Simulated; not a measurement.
# AlGa3N4: a Ga vacancy, part 2 of 4

Aim: put a Ga vacancy into a supercell of AlGa3N4 (P-43m host), relax it, and see where its spin, its levels and any extra charge sit.

DFT PBE, scalar-relativistic, plane waves, PAW. Earlier steps stand in the parts before.

### Step 4. The neutral defect

The input, input.yaml:

```yaml
crystal:
  lattice:
    - [8.943371, 0.0, 0.0]
    - [0.0, 8.943371, 0.0]
    - [0.0, 0.0, 8.943371]
  atoms:
    - { symbol: Al, position: [-0.0002640394, -0.0002032128, -0.0034185912] }
    - { symbol: Al, position: [0.0002493838, 0.000364636, 0.4994466162] }
    - { symbol: Al, position: [-8.94717e-05, 0.5011423436, 0.0026245601] }
    - { symbol: Al, position: [0.0002358703, 0.5003033657, 0.5002178692] }
    - { symbol: Al, position: [0.5003130335, 0.0002056264, 0.0026576975] }
    - { symbol: Al, position: [0.5000548616, 0.0002619988, 0.5001900104] }
    - { symbol: Al, position: [0.5006144436, 0.500451199, -0.0033239498] }
    - { symbol: Al, position: [0.5000220562, 0.5002618519, 0.4993996755] }
    - { symbol: Ga, position: [0.2501915724, 0.2502739799, 0.4997938828] }
    - { symbol: Ga, position: [0.2504970122, 0.750380357, -0.0002434923] }
    - { symbol: Ga, position: [0.2502119402, 0.7503885573, 0.4998392706] }
    - { symbol: Ga, position: [0.7502876953, 0.2505073376, -5.1447e-05] }
    - { symbol: Ga, position: [0.7502468875, 0.2503373961, 0.49977078] }
    - { symbol: Ga, position: [0.7501203893, 0.7503049147, 4.777e-06] }
    - { symbol: Ga, position: [0.7500266141, 0.750211784, 0.4998538397] }
    - { symbol: Ga, position: [0.2525081821, 0.0013339942, 0.2492220941] }
    - { symbol: Ga, position: [0.2482500736, 0.0014391485, 0.7507063603] }
    - { symbol: Ga, position: [0.2481739174, 0.4996111918, 0.2489844784] }
    - { symbol: Ga, position: [0.2525007164, 0.4992298535, 0.7503405304] }
    - { symbol: Ga, position: [0.7507817632, 0.0003986395, 0.2501435732] }
    - { symbol: Ga, position: [0.7495241991, 0.000188146, 0.749666908] }
    - { symbol: Ga, position: [0.7495558921, 0.5002655658, 0.2500336641] }
    - { symbol: Ga, position: [0.7507185404, 0.5001506537, 0.7496917726] }
    - { symbol: Ga, position: [0.0012095453, 0.2527864094, 0.2489971635] }
    - { symbol: Ga, position: [0.0009912026, 0.2482619004, 0.7505269973] }
    - { symbol: Ga, position: [0.0003295516, 0.750992806, 0.2500442055] }
    - { symbol: Ga, position: [0.0003698416, 0.7496439533, 0.7495523717] }
    - { symbol: Ga, position: [0.4996162541, 0.2484171935, 0.249011569] }
    - { symbol: Ga, position: [0.499222655, 0.2518281149, 0.7504897653] }
    - { symbol: Ga, position: [0.5001518405, 0.7496188264, 0.2498002255] }
    - { symbol: Ga, position: [0.500055724, 0.7509078593, 0.7496894631] }
    - { symbol: "N", position: [0.3880705504, 0.3882105076, 0.1316899743], spin: 0.43 }
    - { symbol: "N", position: [0.3783610908, 0.3782707748, 0.6209908155] }
    - { symbol: "N", position: [0.378324785, 0.8774519831, 0.122567346] }
    - { symbol: "N", position: [0.3777442046, 0.878148227, 0.6218038067] }
    - { symbol: "N", position: [0.877451403, 0.3786312797, 0.1224750353] }
    - { symbol: "N", position: [0.878019585, 0.3778861661, 0.6217856175] }
    - { symbol: "N", position: [0.87788908, 0.8780524499, 0.1217730268] }
    - { symbol: "N", position: [0.877943348, 0.8780910479, 0.6218578757] }
    - { symbol: "N", position: [0.3785234137, 0.1223682791, 0.3783937404] }
    - { symbol: "N", position: [0.3874404171, 0.113041571, 0.8685293957], spin: 0.43 }
    - { symbol: "N", position: [0.3777352317, 0.6224862935, 0.3778673431] }
    - { symbol: "N", position: [0.3783670545, 0.6231254609, 0.8769354711] }
    - { symbol: "N", position: [0.878040026, 0.1228484529, 0.3779255025] }
    - { symbol: "N", position: [0.8772427994, 0.1221789759, 0.8770275474] }
    - { symbol: "N", position: [0.8779977456, 0.6225444782, 0.3778605831] }
    - { symbol: "N", position: [0.8777454604, 0.6227842573, 0.8777988971] }
    - { symbol: "N", position: [0.1222077799, 0.3786149582, 0.3783630639] }
    - { symbol: "N", position: [0.1121566814, 0.3883349028, 0.8676772487], spin: 0.44 }
    - { symbol: "N", position: [0.1225885055, 0.8781701054, 0.3779073971] }
    - { symbol: "N", position: [0.1221402182, 0.8773586118, 0.8769548662] }
    - { symbol: "N", position: [0.6223605782, 0.3778609003, 0.3780426945] }
    - { symbol: "N", position: [0.6232784608, 0.3781128872, 0.8768733332] }
    - { symbol: "N", position: [0.6222845979, 0.8780948636, 0.3778492932] }
    - { symbol: "N", position: [0.6225959401, 0.8779600257, 0.8779676702] }
    - { symbol: "N", position: [0.1119085074, 0.1121735109, 0.1318945042], spin: 0.44 }
    - { symbol: "N", position: [0.1219608371, 0.1222009648, 0.6212897401] }
    - { symbol: "N", position: [0.1221909028, 0.6234820147, 0.122503089] }
    - { symbol: "N", position: [0.1225783072, 0.6224932686, 0.6215997255] }
    - { symbol: "N", position: [0.6232897412, 0.1221831832, 0.1224777574] }
    - { symbol: "N", position: [0.6225502553, 0.1225929076, 0.6216980265] }
    - { symbol: "N", position: [0.6225840462, 0.6225106531, 0.1217352567] }
    - { symbol: "N", position: [0.6223147256, 0.6223648701, 0.6219737326] }
magnetization:
  spin_polarized: true
basis:
  ecutwfc: 420
  fft_grid_basis: typed
kpoints:
  mp_grid: { grid: [2, 2, 2] }
hamiltonian:
  xc: pbe
  pseudopotentials: { kind: paw }
scf:
  occupations: { method: gaussian, width: 0.05 }
output:
  forces: true
  stress: false
  eigenvalues: true
  bader: true
  write_density: true
  volumetric_format: npy
  populations: true
```

Command:

```
dft run input.yaml --threads 8 --pin off --max-ram 16384MiB --backend cpu --events-out ev --progress --plain --runs-dir out
```

The log of the run:

```text
Warning: RAYON_NUM_THREADS=8 ignored (pool sized by the plan → 8); use --threads N
Engine: dft, aarch64-unknown-linux-gnu
Pseudopotentials: kind: paw
Pseudopotential: Al, paw, valence charge 3, recommended cutoff 420 eV (normal), Al.paw
Pseudopotential: Ga, paw, valence charge 13, recommended cutoff 420 eV (normal), Ga.paw
Pseudopotential: N, paw, valence charge 5, recommended cutoff 420 eV (normal), N.paw
Functional definition: PBE
  parameter kappa = 0.804
  parameter beta = 0.06672455060314922
  exchange = pbe_x(kappa = kappa, mu = beta*pi^2/3)
  correlation = pbe_c(beta = beta)
Crystal: 63 atoms, lattice volume = 715.326 Å³
Basis set: ecut = 420 eV, 13949 PW (Γ), exchange–correlation on 120×120×120 points (8 copies of the dense FFT grid, shifted against one another)
Bands: 306, of which v1, the nominal top of the filled ones, is band 242 counted from 1 (241 counted from 0)
Symmetry: 1 space group operations
Space group: P1 (ITA 1), of the structure as read, at distance tolerance 8.9e-5 Å
Magnetic group: BNS 1.1 (UNI 1), of the structure as read, at distance tolerance 8.9e-5 Å
k-points: 8
Non-local potential: Al, projectors of the file, l = 0: 2, l = 1: 2, l = 2: 1
Non-local potential: Ga, projectors of the file, l = 0: 2, l = 1: 2, l = 2: 3, l = 3: 1
Non-local potential: N, projectors of the file, l = 0: 2, l = 1: 2, l = 2: 1
PAW form: soft (Blöchl's): semilocal exchange-correlation on the pseudo side does not see the compensation charge
PAW one-centre angular grid: Al, 110 points (default); XC on 64 Gauss nodes
PAW one-centre angular grid: Ga, 590 points (default); XC on 64 Gauss nodes
PAW one-centre angular grid: N, 110 points (default); XC on 64 Gauss nodes
Initial density: superposition of atomic densities (chi_scale 0.1, normalization cell, long waves kept (reshape's long-wave potential 0.20 eV rms))
Starting moments: Σ|m| = 1.74 μB on 4 of 63 sites
Initial wavefunctions: pseudopotential atomic-orbital guess
Functional: x = pbe(κ = 0.804, μ = 0.2195149727645171), c = pbe(β = 0.06672455060314922)
SCF iter   1: F=—  HF=-103657.875142 eV  |F-HF|=—  |Δ(HF+E_count)|=         —  Δρ=5.75e-2 (↑5.71e-2 ↓5.75e-2)  dr2=9.04e1  dr2_m=7.75e-1  M=2.996 μB ∫|m|=3.114 μB  β_m=1.00  ethr=3.10e-3  ⟨swp⟩=5.4  Hψ=17451  notcnv=0  defer=231
preconditioner: auto → Resta (q_TF=auto, 2.555 Å⁻¹)  ε∞=4.4  [insulator: Δε(μ)=0.161 eV  Ē_g=16.635 eV  σ=0.050 eV  W_gap=0.98  n_scr=202 (ndim 8)  ℏωp=30.5 eV  f_vac=0.002  D(μ)=0.34/eV (n_scr^D=0)  ε∞_Penn≈4.4]
spin=Collinear: Resta preconditioning applied to the charge; magnetization (m = ρ↑ − ρ↓) channel mixes plain (no charge-response kernel on spin).
SCF iter   2: F=—  HF=-103639.660371 eV  |F-HF|=—  |Δ(HF+E_count)|=    1.82e1  Δρ=3.15e-2 (↑3.15e-2 ↓3.15e-2)  dr2=2.62e1  dr2_m=1.16e-2  M=3.000 μB ∫|m|=3.220 μB  β_m=1.00  ethr=3.10e-3  ⟨swp⟩=2.2  Hψ=8888  notcnv=0  defer=940
SCF iter   3: F=—  HF=-103633.332115 eV  |F-HF|=—  |Δ(HF+E_count)|=    6.33e0  Δρ=1.48e-2 (↑1.48e-2 ↓1.48e-2)  dr2=3.36e0  dr2_m=5.13e-3  M=3.000 μB ∫|m|=3.261 μB  β_m=0.30  ethr=3.10e-3  ⟨swp⟩=2.3  Hψ=7489  notcnv=0  defer=940
[... 6 lines left out ...]
spin-set hold released at iteration 8 (site moments contracting): the magnetisation degrees of freedom join the quasi-Newton model from the next iteration; the mixer history was flushed
[... 3 lines left out ...]
SCF iter  12: F=—  HF=-103632.950562 eV  |F-HF|=—  |Δ(HF+E_count)|=   2.65e-6  Δρ=6.44e-6 (↑4.74e-6 ↓6.44e-6)  dr2=9.62e-7  dr2_m=5.33e-8  M=3.000 μB ∫|m|=3.291 μB  β_m=0.87  ethr=2.82e-9  ⟨swp⟩=2.1  Hψ=7559  notcnv=0  defer=931
SCF iter  13: F=—  HF=-103632.950563 eV  |F-HF|=—  |Δ(HF+E_count)|=   6.68e-7  Δρ=9.06e-6 (↑4.28e-6 ↓9.06e-6)  dr2=1.74e-6  dr2_m=6.65e-8  M=3.000 μB ∫|m|=3.291 μB  β_m=0.87  ethr=1.99e-10  ⟨swp⟩=2.6  Hψ=7643  notcnv=0  defer=931
SCF iter  14: F=-103632.950563 eV  HF=-103632.950563 eV  |F-HF|=3.32e-9  |Δ(HF+E_count)|=   1.40e-7  Δρ=1.17e-6 (↑8.38e-7 ↓1.17e-6)  dr2=4.26e-8  dr2_m=8.23e-10  M=3.000 μB ∫|m|=3.291 μB  ethr=2.07e-11  ⟨swp⟩=15.5  Hψ=28129  notcnv=0
[... 111 lines left out ...]
    16     Ga     12.2456    -0.0147
    17     Ga     12.2451    -0.0149
    18     Ga     12.2451    -0.0152
    19     Ga     12.2515    -0.0027
    20     Ga     12.2515    -0.0026
    21     Ga     12.2517    -0.0026
    22     Ga     12.2512    -0.0027
    23     Ga     12.2450    -0.0152
    24     Ga     12.2449    -0.0151
    25     Ga     12.2514    -0.0027
    26     Ga     12.2516    -0.0027
    27     Ga     12.2453    -0.0149
    28     Ga     12.2456    -0.0147
    29     Ga     12.2515    -0.0027
    30     Ga     12.2517    -0.0026
    31      N      5.6471     0.6401
    32      N      5.8005     0.0014
    33      N      5.8022    -0.0003
    34      N      5.7915     0.0485
    35      N      5.8021    -0.0002
    36      N      5.7913     0.0493
    37      N      5.7879     0.0434
    38      N      5.7953     0.0087
    39      N      5.8003     0.0014
    40      N      5.6504     0.6299
    41      N      5.7914     0.0490
    42      N      5.8023    -0.0003
    43      N      5.7910     0.0496
    44      N      5.8026    -0.0002
    45      N      5.7953     0.0087
    46      N      5.7884     0.0432
    47      N      5.8003     0.0014
    48      N      5.6456     0.6437
    49      N      5.7913     0.0490
    50      N      5.8025    -0.0003
    51      N      5.7914     0.0486
    52      N      5.8023    -0.0003
    53      N      5.7954     0.0086
    54      N      5.7879     0.0427
    55      N      5.6442     0.6478
    56      N      5.8004     0.0014
    57      N      5.8026    -0.0003
    58      N      5.7914     0.0492
    59      N      5.8021    -0.0003
    60      N      5.7913     0.0485
    61      N      5.7878     0.0429
    62      N      5.7953     0.0087
  spilling = 0.002784 (of n_electrons = 483.000000)
--- Bader charges: 63 sites ---
  site symbol  charge [e]  shift [e]    m [muB]
     0     Al      2.4322     0.0014    -0.0001
     1     Al      2.4301     0.0014    -0.0004
     2     Al      2.4319     0.0014    -0.0001
     3     Al      2.4302     0.0014    -0.0004
     4     Al      2.4318     0.0014     0.0000
     5     Al      2.4301     0.0014    -0.0004
     6     Al      2.4317     0.0014    -0.0001
     7     Al      2.4303     0.0014    -0.0004
     8     Ga      1.5520     0.0120     0.0003
     9     Ga      1.5529     0.0119     0.0002
    10     Ga      1.5434     0.0120     0.0067
    11     Ga      1.5531     0.0119     0.0002
    12     Ga      1.5439     0.0120     0.0067
    13     Ga      1.5409     0.0120     0.0132
    14     Ga      1.5446     0.0120    -0.0003
    15     Ga      1.5563     0.0124    -0.0010
    16     Ga      1.5560     0.0124    -0.0007
    17     Ga      1.5568     0.0124    -0.0007
    18     Ga      1.5563     0.0124    -0.0009
    19     Ga      1.5472     0.0120    -0.0010
    20     Ga      1.5476     0.0120    -0.0010
    21     Ga      1.5468     0.0120    -0.0010
    22     Ga      1.5479     0.0120    -0.0010
    23     Ga      1.5566     0.0124    -0.0009
    24     Ga      1.5572     0.0124    -0.0008
    25     Ga      1.5475     0.0120    -0.0010
    26     Ga      1.5474     0.0120    -0.0010
    27     Ga      1.5564     0.0124    -0.0008
    28     Ga      1.5559     0.0124    -0.0007
    29     Ga      1.5470     0.0120    -0.0010
    30     Ga      1.5471     0.0120    -0.0010
    31      N     -1.4654     0.0065     0.6090
    32      N     -1.7652     0.0088     0.0000
    33      N     -1.7691     0.0087    -0.0015
    34      N     -1.7512     0.0084     0.0453
    35      N     -1.7687     0.0087    -0.0014
    36      N     -1.7508     0.0085     0.0461
    37      N     -1.7432     0.0087     0.0419
    38      N     -1.7631     0.0086     0.0078
    39      N     -1.7652     0.0088     0.0000
    40      N     -1.4704     0.0065     0.5993
    41      N     -1.7509     0.0085     0.0457
    42      N     -1.7693     0.0087    -0.0014
    43      N     -1.7503     0.0084     0.0463
    44      N     -1.7698     0.0087    -0.0013
    45      N     -1.7631     0.0086     0.0078
    46      N     -1.7443     0.0087     0.0417
    47      N     -1.7650     0.0088     0.0000
    48      N     -1.4632     0.0065     0.6125
    49      N     -1.7508     0.0084     0.0458
    50      N     -1.7698     0.0087    -0.0014
    51      N     -1.7506     0.0085     0.0454
    52      N     -1.7698     0.0087    -0.0014
    53      N     -1.7632     0.0085     0.0078
    54      N     -1.7436     0.0087     0.0411
    55      N     -1.4608     0.0065     0.6164
    56      N     -1.7653     0.0088     0.0000
    57      N     -1.7698     0.0087    -0.0014
    58      N     -1.7508     0.0084     0.0460
    59      N     -1.7689     0.0087    -0.0015
    60      N     -1.7507     0.0085     0.0453
    61      N     -1.7433     0.0088     0.0414
    62      N     -1.7632     0.0086     0.0078
  estimated error of the sums over rays = 6.5e-4 e
```

It took 2.7 min on 8 threads of Arm Neoverse V2, shared host; peak memory 8.2 GiB.

Density of the defect cell less that of the perfect one in a lattice plane of the grid's cell (edges 8.94 and 8.94 Å, at 0.000 of the third edge), which holds Al and Ga.

Ten even steps from ' ' (-39.78 e/Å³) to '@' (0.38 e/Å³):
```
@@@@@@@@@@@@@@@@@@@@@@@@@@@@@@@@@@@@@@@@@@@@@@@@
@@@@@@@@@@@@@@@@@@@@@@@@@@@@@@@@@@@@@@@@@@@@@@@@
@@@@@@@@@@@@@@@@@@@@@@@@@@@@@@@@@@@@@@@@@@@@@@@@
@@@@@@@@@@@@@@@@@@@@@@@@@@@@@@@@@@@@@@@@@@@@@@@@
@@@@@@@@@@@@@@@@@@@@@@@@@@@@@@@@@@@@@@@@@@@@@@@@
@@@@@@@@@@@@@@@@@@@@@@@@@@@@@@@@@@@@@@@@@@@@@@@@
@@@@@@@@@@@@@@@@@@@@@@@@@@@@@@@@@@@@@@@@@@@@@@@@
@@@@@@@@@@@@@@@@@@@@@@@@@@@@@@@@@@@@@@@@@@@@@@@@
@@@@@@@@@@@@@@@@@@@@@@@@@@@@@@@@@@@@@@@@@@@@@@@@
@@@@@@@@@@@@@@@@@@@@@@@@@@@@@@@@@@@@@@@@@@@@@@@@
@@@@@@@@@@@@@@@@@@@@@@@@@@@@@@@@@@@@@@@@@@@@@@@@
@@@@@@@@@@@@@@@@@@@@@@@@@@@@@@@@@@@@@@@@@@@@@@@@
@@@@@@@@@@@@@@@@@@@@@@@@@@@@@@@@@@@@@@@@@@@@@@@@
@@@@@@@@@@@@##@@@@@@@@@@@@@@@@@@@@@@@@@@@@@@@@@@
@@@@@@@@@@**  **@@@@@@@@@@@@@@@@@@@@@@@@@@@@@@@@
@@@@@@@@@@@@##@@@@@@@@@@@@@@@@@@@@@@@@@@@@@@@@@@
@@@@@@@@@@@@@@@@@@@@@@@@@@@@@@@@@@@@@@@@@@@@@@@@
@@@@@@@@@@@@@@@@@@@@@@@@@@@@@@@@@@@@@@@@@@@@@@@@
@@@@@@@@@@@@@@@@@@@@@@@@@@@@@@@@@@@@@@@@@@@@@@@@
@@@@@@@@@@@@@@@@@@@@@@@@@@@@@@@@@@@@@@@@@@@@@@@@
```
Columns run along the first of these edges and rows up along the second, over one cell in 24 and 20 even steps from the bottom left corner. Atoms in the plane (fractional): Al at (1.00, 1.00), Al at (1.00, 0.50), Al at (0.50, 0.00), Al at (0.50, 0.50), Ga at (0.25, 0.75), Ga at (0.75, 0.25), Ga at (0.75, 0.75).

(Continued in part 3 of 4.)
